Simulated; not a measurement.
Program: an electronic-structure code.

The input (input.yaml):

```yaml
accuracy: low
crystal:
  lattice:
    - [5.45095, 0.0, 0.0]
    - [0.0, 5.45095, 0.0]
    - [0.0, 0.0, 21.539163]
  atoms:
    - { symbol: Ca, position: [0.5, 0.0, 0.0464271] }
    - { symbol: F, position: [0.20126354, 0.75665375, 0.2381639] }
    - { symbol: F, position: [0.36075297, 0.22780034, 0.23662235] }
    - { symbol: Ca, position: [0.51823172, 0.56300337, 0.19459041] }
    - { symbol: F, position: [0.25, 0.25, 0.109695] }
    - { symbol: F, position: [0.25, 0.75, 0.109695] }
    - { symbol: Ca, position: [0.01716254, 0.06484669, 0.18777932] }
    - { symbol: F, position: [0.75, 0.75, 0.109695] }
    - { symbol: F, position: [0.75, 0.25, 0.109695] }
    - { symbol: Ca, position: [0.0, 0.5, 0.0464271] }
    - { symbol: F, position: [0.8683836, 0.38151358, 0.2318495] }
    - { symbol: F, position: [0.70230719, 0.88802128, 0.23230686] }
    - { symbol: Ca, position: [0.50304644, 0.06612047, 0.32224786] }
    - { symbol: F, position: [0.34019819, 0.81357068, 0.51056654] }
    - { symbol: F, position: [0.31334662, 0.31310792, 0.50214145] }
    - { symbol: Ca, position: [0.54542085, 0.56249579, 0.45429561] }
    - { symbol: F, position: [0.17957898, 0.23505455, 0.36962938] }
    - { symbol: F, position: [0.31718734, 0.73548898, 0.36724299] }
    - { symbol: Ca, position: [0.07305084, 0.04275185, 0.45895653] }
    - { symbol: F, position: [0.79990077, 0.84509048, 0.3702193] }
    - { symbol: F, position: [0.66766439, 0.39178007, 0.35580387] }
    - { symbol: Ca, position: [0.00952386, 0.56310109, 0.32093505] }
    - { symbol: F, position: [0.82052412, 0.31118578, 0.49958764] }
    - { symbol: F, position: [0.78771889, 0.80400533, 0.50460797] }
basis:
  ecutwfc: 500.0
kpoints:
  mp_grid: { grid: [2, 2, 1] }
hamiltonian:
  xc: r2scan
  pseudopotentials: { kind: paw, paw: { folder: soft_1 } }
scf:
  occupations: { method: fermi_dirac, width: 0.05 }
  lower_state_search: "off"
  max_iter: 87
md:
  timestep: 2
  n_steps: 20
  ensemble: berendsen
  temperature: 600.0
  initial_velocities: maxwell_boltzmann
  seed: 73348
  nose_hoover: { tau: 100.0, chain_length: 3 }
  constraints: [{ sites: [0, 4, 5, 7, 8, 9] }]
```

Command:

```bash
$ dft run input.yaml --threads 4 --pin off --max-ram 10240MiB --backend cpu --events-out ev --progress --plain --runs-dir out
```

Problem. What happens when this is run?

Solution. The input was rejected before any iteration.

```
Error: YAML parse error: error: line 46 column 13: unknown variant `berendsen`, expected one of nve, nve_milne, nvt_langevin, nvt_nose_hoover, npt_langevin
  --> <input>:46:13
   |
44 |   timestep: 2
45 |   n_steps: 20
46 |   ensemble: berendsen
   |             ^ unknown variant `berendsen`, expected one of nve, nve_milne, nvt_langevin, nvt_nose_hoover, npt_langevin
47 |   temperature: 600.0
48 |   initial_velocities: maxwell_boltzmann
```

The r2SCAN dynamics run behind this (24 atoms in its input) lasted 0.02 s of wall time on 4 threads of Arm Neoverse V2. The host was shared with other jobs. The program was a development build.
